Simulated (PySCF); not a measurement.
# From one method to the next for AsS, part 2 of 4

PySCF 2.14.0; each run moves one setting of the base script, with the edits that it forces. The steps go on from the part before.

### Step 4. M06l (UKS)

Edit 2 changes functional: none (Hartree–Fock) → m06l; SCF type: UHF → UKS; step after the SCF: mp2 → analyze.

File input.py:

```python
from pyscf import gto, dft

mol = gto.M(
    atom='As 0 0 0; S 0 0 2.16',
    basis='6-31g*',
    charge=0,
    spin=1,
    verbose=4,
)
mf = dft.UKS(mol, xc='m06l')
mf.kernel()
mf.analyze()
print('orbital energies (hartree):', [e[max(0, n-3):n+3].round(4) for e, n in zip(mf.mo_energy, mol.nelec)])
```

Run with:

```sh
$ python input.py
```

What it wrote:

```text
PySCF version 2.14.0

[INPUT] verbose = 4
[INPUT] num. atoms = 2
[INPUT] num. electrons = 49
[INPUT] charge = 0
[INPUT] spin (= nelec alpha-beta = 2S) = 1
[INPUT] symmetry False subgroup None
[INPUT] Mole.unit = angstrom
[INPUT] Symbol           X                Y                Z      unit          X                Y                Z       unit  Magmom
[INPUT]  1 As     0.000000000000   0.000000000000   0.000000000000 AA    0.000000000000   0.000000000000   0.000000000000 Bohr   0.0
[INPUT]  2 S      0.000000000000   0.000000000000   2.160000000000 AA    0.000000000000   0.000000000000   4.081808429061 Bohr   0.0

nuclear repulsion = 129.354429336
number of shells = 20
number of NR pGTOs = 146
number of NR cGTOs = 50
basis = 6-31g*
ecp = {}

******** <class 'pyscf.dft.uks.UKS'> ********
method = UKS
initial guess = minao
damping factor = 0
level_shift factor = 0
DIIS = <class 'pyscf.scf.diis.CDIIS'>
diis_start_cycle = 1
diis_space = 8
diis_damp = 0
SCF conv_tol = 1e-09
SCF conv_tol_grad = None
SCF max_cycles = 50
direct_scf = True
direct_scf_tol = 1e-13
number electrons alpha = 25  beta = 24
XC library pyscf.dft.libxc version 7.0.0
    S. Lehtola, C. Steigemann, M. J.T. Oliveira, and M. A.L. Marques.,  SoftwareX 7, 1–5 (2018)
XC functionals = m06l
    Y. Zhao and D. G. Truhlar.,  J. Chem. Phys. 125, 194101 (2006)
    Y. Zhao and D. G. Truhlar.,  J. Chem. Phys. 125, 194101 (2006)
    Y. Zhao and D. G. Truhlar.,  Theor. Chem. Acc. 120, 215 (2008)
radial grids:
    Treutler-Ahlrichs [JCP 102, 346 (1995); DOI:10.1063/1.469408] (M4) radial grids

becke partition: Becke, JCP 88, 2547 (1988); DOI:10.1063/1.454033
pruning grids: <function nwchem_prune>
grids dens level: 3
symmetrized grids: False
atomic radii adjust function: <function treutler_atomic_radii_adjust>
small_rho_cutoff = 0
Set gradient conv threshold to 3.16228e-05
tot grids = 39304
init E= -2632.96446731

[... the frontier-level lines of each cycle are left out ...]

cycle= 1 E= -2633.59810651374  delta_E= -0.634  |g|= 0.309  |ddm|= 1.36
cycle= 2 E= -2632.38698052094  delta_E= 1.21  |g|= 1.11  |ddm|= 2.07
cycle= 3 E= -2633.66860004696  delta_E= -1.28  |g|= 0.0491  |ddm|=  1.9
cycle= 4 E= -2633.66574170214  delta_E= 0.00286  |g|= 0.0731  |ddm|= 0.151
cycle= 5 E= -2633.67022184373  delta_E= -0.00448  |g|= 0.00401  |ddm|= 0.0948
cycle= 6 E= -2633.67024072654  delta_E= -1.89e-05  |g|= 0.00228  |ddm|= 0.0123
cycle= 7 E= -2633.67024971386  delta_E= -8.99e-06  |g|= 0.000865  |ddm|= 0.00641
cycle= 8 E= -2633.67025305311  delta_E= -3.34e-06  |g|= 0.000537  |ddm|= 0.00464
cycle= 9 E= -2633.67025564431  delta_E= -2.59e-06  |g|= 0.000168  |ddm|= 0.00704
cycle= 10 E= -2633.67025584321  delta_E= -1.99e-07  |g|= 7.49e-05  |ddm|= 0.00239
cycle= 11 E= -2633.67025584884  delta_E= -5.63e-09  |g|= 7.94e-06  |ddm|= 0.00024
cycle= 12 E= -2633.67025584913  delta_E= -2.93e-10  |g|= 7.31e-06  |ddm|= 0.000145
Extra cycle  E= -2633.6702558493  delta_E= -1.69e-10  |g|= 1.44e-05  |ddm|= 0.000152
converged SCF energy = -2633.6702558493  <S^2> = 0.7535602  2S+1 = 2.003557
**** SCF Summaries ****
Total Energy =                       -2633.670255849303430
Nuclear Repulsion Energy =             129.354429336000010
One-electron Energy =                -3920.890165213752425
Two-electron Energy =                 1157.865480028449156
Two-electron Coulomb Energy =         1266.484259314951032
DFT Exchange-Correlation Energy =     -108.618779286501777
**** MO energy ****
                             alpha | beta                alpha | beta
MO #1   energy= -425.216089656722  | -425.214839159437  occ= 1 | 1
MO #2   energy= -88.5413654004387  | -88.539807955523   occ= 1 | 1
MO #3   energy= -53.8030059180353  | -53.8025426681826  occ= 1 | 1
MO #4   energy= -47.991040872676   | -47.9903072183873  occ= 1 | 1
MO #5   energy= -47.9888782109288  | -47.9881716430962  occ= 1 | 1
MO #6   energy= -47.9888672899737  | -47.9864049965259  occ= 1 | 1
MO #7   energy= -7.90299217178217  | -7.90173465937328  occ= 1 | 1
MO #8   energy= -7.06644452917262  | -7.06506261252881  occ= 1 | 1
MO #9   energy= -5.81233716915913  | -5.81120247757552  occ= 1 | 1
MO #10  energy= -5.81201261199962  | -5.81102176913254  occ= 1 | 1
MO #11  energy= -5.80789861939386  | -5.80344574168334  occ= 1 | 1
MO #12  energy= -5.07522323666431  | -5.07423052576192  occ= 1 | 1
MO #13  energy= -5.06827698803946  | -5.0674196543663   occ= 1 | 1
MO #14  energy= -5.0654294427967   | -5.06221151414813  occ= 1 | 1
MO #15  energy= -1.60387067595539  | -1.60279431067016  occ= 1 | 1
MO #16  energy= -1.60265302339384  | -1.60190186991665  occ= 1 | 1
MO #17  energy= -1.60115798041681  | -1.59698649728876  occ= 1 | 1
MO #18  energy= -1.59585270384519  | -1.5922333367235   occ= 1 | 1
MO #19  energy= -1.59561543627112  | -1.59164073042652  occ= 1 | 1
MO #20  energy= -0.693628608109876 | -0.683310429596472 occ= 1 | 1
MO #21  energy= -0.52484628160478  | -0.500442497529836 occ= 1 | 1
MO #22  energy= -0.309207660891233 | -0.297152812003967 occ= 1 | 1
MO #23  energy= -0.280656793840742 | -0.27499450629709  occ= 1 | 1
MO #24  energy= -0.279304731581589 | -0.255571798520761 occ= 1 | 1
MO #25  energy= -0.179166471986567 | -0.160112935747051 occ= 1 | 0
MO #26  energy= -0.171156078857407 | -0.136268264041779 occ= 0 | 0
MO #27  energy= -0.0279483071481761 | -0.0174959984595757 occ= 0 | 0
MO #28  energy= 0.154357688091538  | 0.156930708736494  occ= 0 | 0
MO #29  energy= 0.224136583645771  | 0.222754112329913  occ= 0 | 0
MO #30  energy= 0.248323545781117  | 0.251649951070985  occ= 0 | 0
MO #31  energy= 0.253995806752623  | 0.259547722287424  occ= 0 | 0
MO #32  energy= 0.332370861934931  | 0.339620005893984  occ= 0 | 0
MO #33  energy= 0.385036134761672  | 0.38910247181534   occ= 0 | 0
MO #34  energy= 0.386269303064713  | 0.401583768553384  occ= 0 | 0
MO #35  energy= 0.426297976153726  | 0.434744648997671  occ= 0 | 0
MO #36  energy= 0.429302713299584  | 0.453941606234624  occ= 0 | 0
MO #37  energy= 0.440721368864031  | 0.47755280389588   occ= 0 | 0
MO #38  energy= 0.446250718010173  | 0.485491782363829  occ= 0 | 0
MO #39  energy= 0.470276993613298  | 0.486781555750197  occ= 0 | 0
MO #40  energy= 0.645230609961529  | 0.659598222533709  occ= 0 | 0
MO #41  energy= 0.748733022583942  | 0.773752068590245  occ= 0 | 0
MO #42  energy= 0.758376241432946  | 0.773982783950478  occ= 0 | 0
MO #43  energy= 0.857056887828931  | 0.86841397368726   occ= 0 | 0
MO #44  energy= 0.859023796010992  | 0.886043110398398  occ= 0 | 0
MO #45  energy= 1.13616370184507   | 1.14990309957085   occ= 0 | 0
MO #46  energy= 3.72809537545505   | 3.73664634485069   occ= 0 | 0
MO #47  energy= 3.73134724752572   | 3.73722747626662   occ= 0 | 0
MO #48  energy= 3.76761523980915   | 3.76918351299793   occ= 0 | 0
MO #49  energy= 3.77749902944117   | 3.78556297592838   occ= 0 | 0
MO #50  energy= 3.92789423736476   | 3.93093032092312   occ= 0 | 0

To work with the spin densities directly, `use mulliken_meta_spin()` only printing them here.

 ** Mulliken spin pop alpha/beta on meta-lowdin orthogonal AOs **
 ** Mulliken Spin Density (per AO)  **
spin_pop of  0 As 1s        0.00000
spin_pop of  0 As 2s        0.00000
spin_pop of  0 As 3s       -0.00000
spin_pop of  0 As 4s        0.00401
spin_pop of  0 As 5s        0.00006
spin_pop of  0 As 2px       0.00000
spin_pop of  0 As 2py       0.00000
spin_pop of  0 As 2pz       0.00000
spin_pop of  0 As 3px       0.00002
spin_pop of  0 As 3py      -0.00000
spin_pop of  0 As 3pz      -0.00000
spin_pop of  0 As 4px       0.69070
spin_pop of  0 As 4py       0.05965
spin_pop of  0 As 4pz      -0.00124
spin_pop of  0 As 5px       0.00201
spin_pop of  0 As 5py       0.00079
spin_pop of  0 As 5pz       0.00104
spin_pop of  0 As 3dxy     -0.00008
spin_pop of  0 As 3dyz     -0.00002
spin_pop of  0 As 3dz^2    -0.00005
spin_pop of  0 As 3dxz     -0.00007
spin_pop of  0 As 3dx2-y2   -0.00008
spin_pop of  0 As 4dxy      0.00003
spin_pop of  0 As 4dyz     -0.00013
spin_pop of  0 As 4dz^2     0.00025
spin_pop of  0 As 4dxz      0.00053
spin_pop of  0 As 4dx2-y2   -0.00016
spin_pop of  0 As 5dxy     -0.00000
spin_pop of  0 As 5dyz     -0.00001
spin_pop of  0 As 5dz^2     0.00002
spin_pop of  0 As 5dxz      0.00007
spin_pop of  0 As 5dx2-y2   -0.00003
spin_pop of  1 S 1s        0.00000
spin_pop of  1 S 2s       -0.00000
spin_pop of  1 S 3s        0.00135
spin_pop of  1 S 4s       -0.00006
spin_pop of  1 S 2px       0.00002
spin_pop of  1 S 2py      -0.00000
spin_pop of  1 S 2pz      -0.00000
spin_pop of  1 S 3px       0.26527
spin_pop of  1 S 3py      -0.02168
spin_pop of  1 S 3pz      -0.00528
spin_pop of  1 S 4px       0.00245
spin_pop of  1 S 4py       0.00022
spin_pop of  1 S 4pz       0.00040
spin_pop of  1 S 3dxy     -0.00001
spin_pop of  1 S 3dyz     -0.00010
spin_pop of  1 S 3dz^2    -0.00011
spin_pop of  1 S 3dxz      0.00027
spin_pop of  1 S 3dx2-y2   -0.00006
 ** Mulliken Spin Density (per atom)  **
spin density of  0 As =      0.75733
spin density of  1 S =      0.24267
 ** Mulliken pop alpha/beta on meta-lowdin orthogonal AOs **
 ** Mulliken pop       alpha | beta **
pop of  0 As 1s        1.00000 | 1.00000
pop of  0 As 2s        0.99999 | 0.99999
pop of  0 As 3s        0.99986 | 0.99986
pop of  0 As 4s        0.94730 | 0.94329
pop of  0 As 5s        0.00345 | 0.00339
pop of  0 As 2px       1.00000 | 1.00000
pop of  0 As 2py       1.00000 | 1.00000
pop of  0 As 2pz       1.00000 | 1.00000
pop of  0 As 3px       0.99999 | 0.99997
pop of  0 As 3py       0.99997 | 0.99997
pop of  0 As 3pz       0.99998 | 0.99998
pop of  0 As 4px       0.96916 | 0.27846
pop of  0 As 4py       0.36691 | 0.30726
pop of  0 As 4pz       0.45703 | 0.45828
pop of  0 As 5px       0.00259 | 0.00058
pop of  0 As 5py       0.00212 | 0.00133
pop of  0 As 5pz       0.00932 | 0.00829
pop of  0 As 3dxy      0.99983 | 0.99991
pop of  0 As 3dyz      0.99984 | 0.99986
pop of  0 As 3dz^2     0.99979 | 0.99983
pop of  0 As 3dxz      0.99983 | 0.99989
pop of  0 As 3dx2-y2    0.99983 | 0.99991
pop of  0 As 4dxy      0.00017 | 0.00014
pop of  0 As 4dyz      0.00272 | 0.00285
pop of  0 As 4dz^2     0.00430 | 0.00405
pop of  0 As 4dxz      0.00339 | 0.00286
pop of  0 As 4dx2-y2    0.00024 | 0.00040
pop of  0 As 5dxy      0.00001 | 0.00001
pop of  0 As 5dyz      0.00017 | 0.00017
pop of  0 As 5dz^2     0.00028 | 0.00026
pop of  0 As 5dxz      0.00025 | 0.00018
pop of  0 As 5dx2-y2    0.00001 | 0.00003
pop of  1 S 1s        1.00000 | 1.00000
pop of  1 S 2s        0.99998 | 0.99998
pop of  1 S 3s        0.93681 | 0.93546
pop of  1 S 4s        0.00273 | 0.00279
pop of  1 S 2px       0.99999 | 0.99997
pop of  1 S 2py       0.99996 | 0.99996
pop of  1 S 2pz       0.99995 | 0.99995
pop of  1 S 3px       0.98180 | 0.71653
pop of  1 S 3py       0.66535 | 0.68702
pop of  1 S 3pz       0.63325 | 0.63853
pop of  1 S 4px       0.00246 | 0.00001
pop of  1 S 4py       0.00026 | 0.00005
pop of  1 S 4pz       0.00311 | 0.00271
pop of  1 S 3dxy      0.00000 | 0.00001
pop of  1 S 3dyz      0.00143 | 0.00154
pop of  1 S 3dz^2     0.00275 | 0.00286
pop of  1 S 3dxz      0.00182 | 0.00155
pop of  1 S 3dx2-y2    0.00001 | 0.00007
In total            25.00000 | 24.00000
 ** Mulliken atomic charges   ( Nelec_alpha | Nelec_beta ) **
charge of  0As =      0.22067  (    16.76833     16.01100 )
charge of  1S =     -0.22067  (     8.23167      7.98900 )
Dipole moment(X, Y, Z, Debye):  0.00000, -0.00000, -2.06708
orbital energies (hartree): [array([-0.2807, -0.2793, -0.1792, -0.1712, -0.0279,  0.1544]), array([-0.2972, -0.275 , -0.2556, -0.1601, -0.1363, -0.0175])]
```

Run time: 5.8 s. Hardware: 1 thread, shared host.

Outcome: E(SCF) = -2633.670256 Eh, 12 cycles, ⟨S²⟩ = 0.754, μ = 2.07 D.

(Part 2 of 4 ends here.)
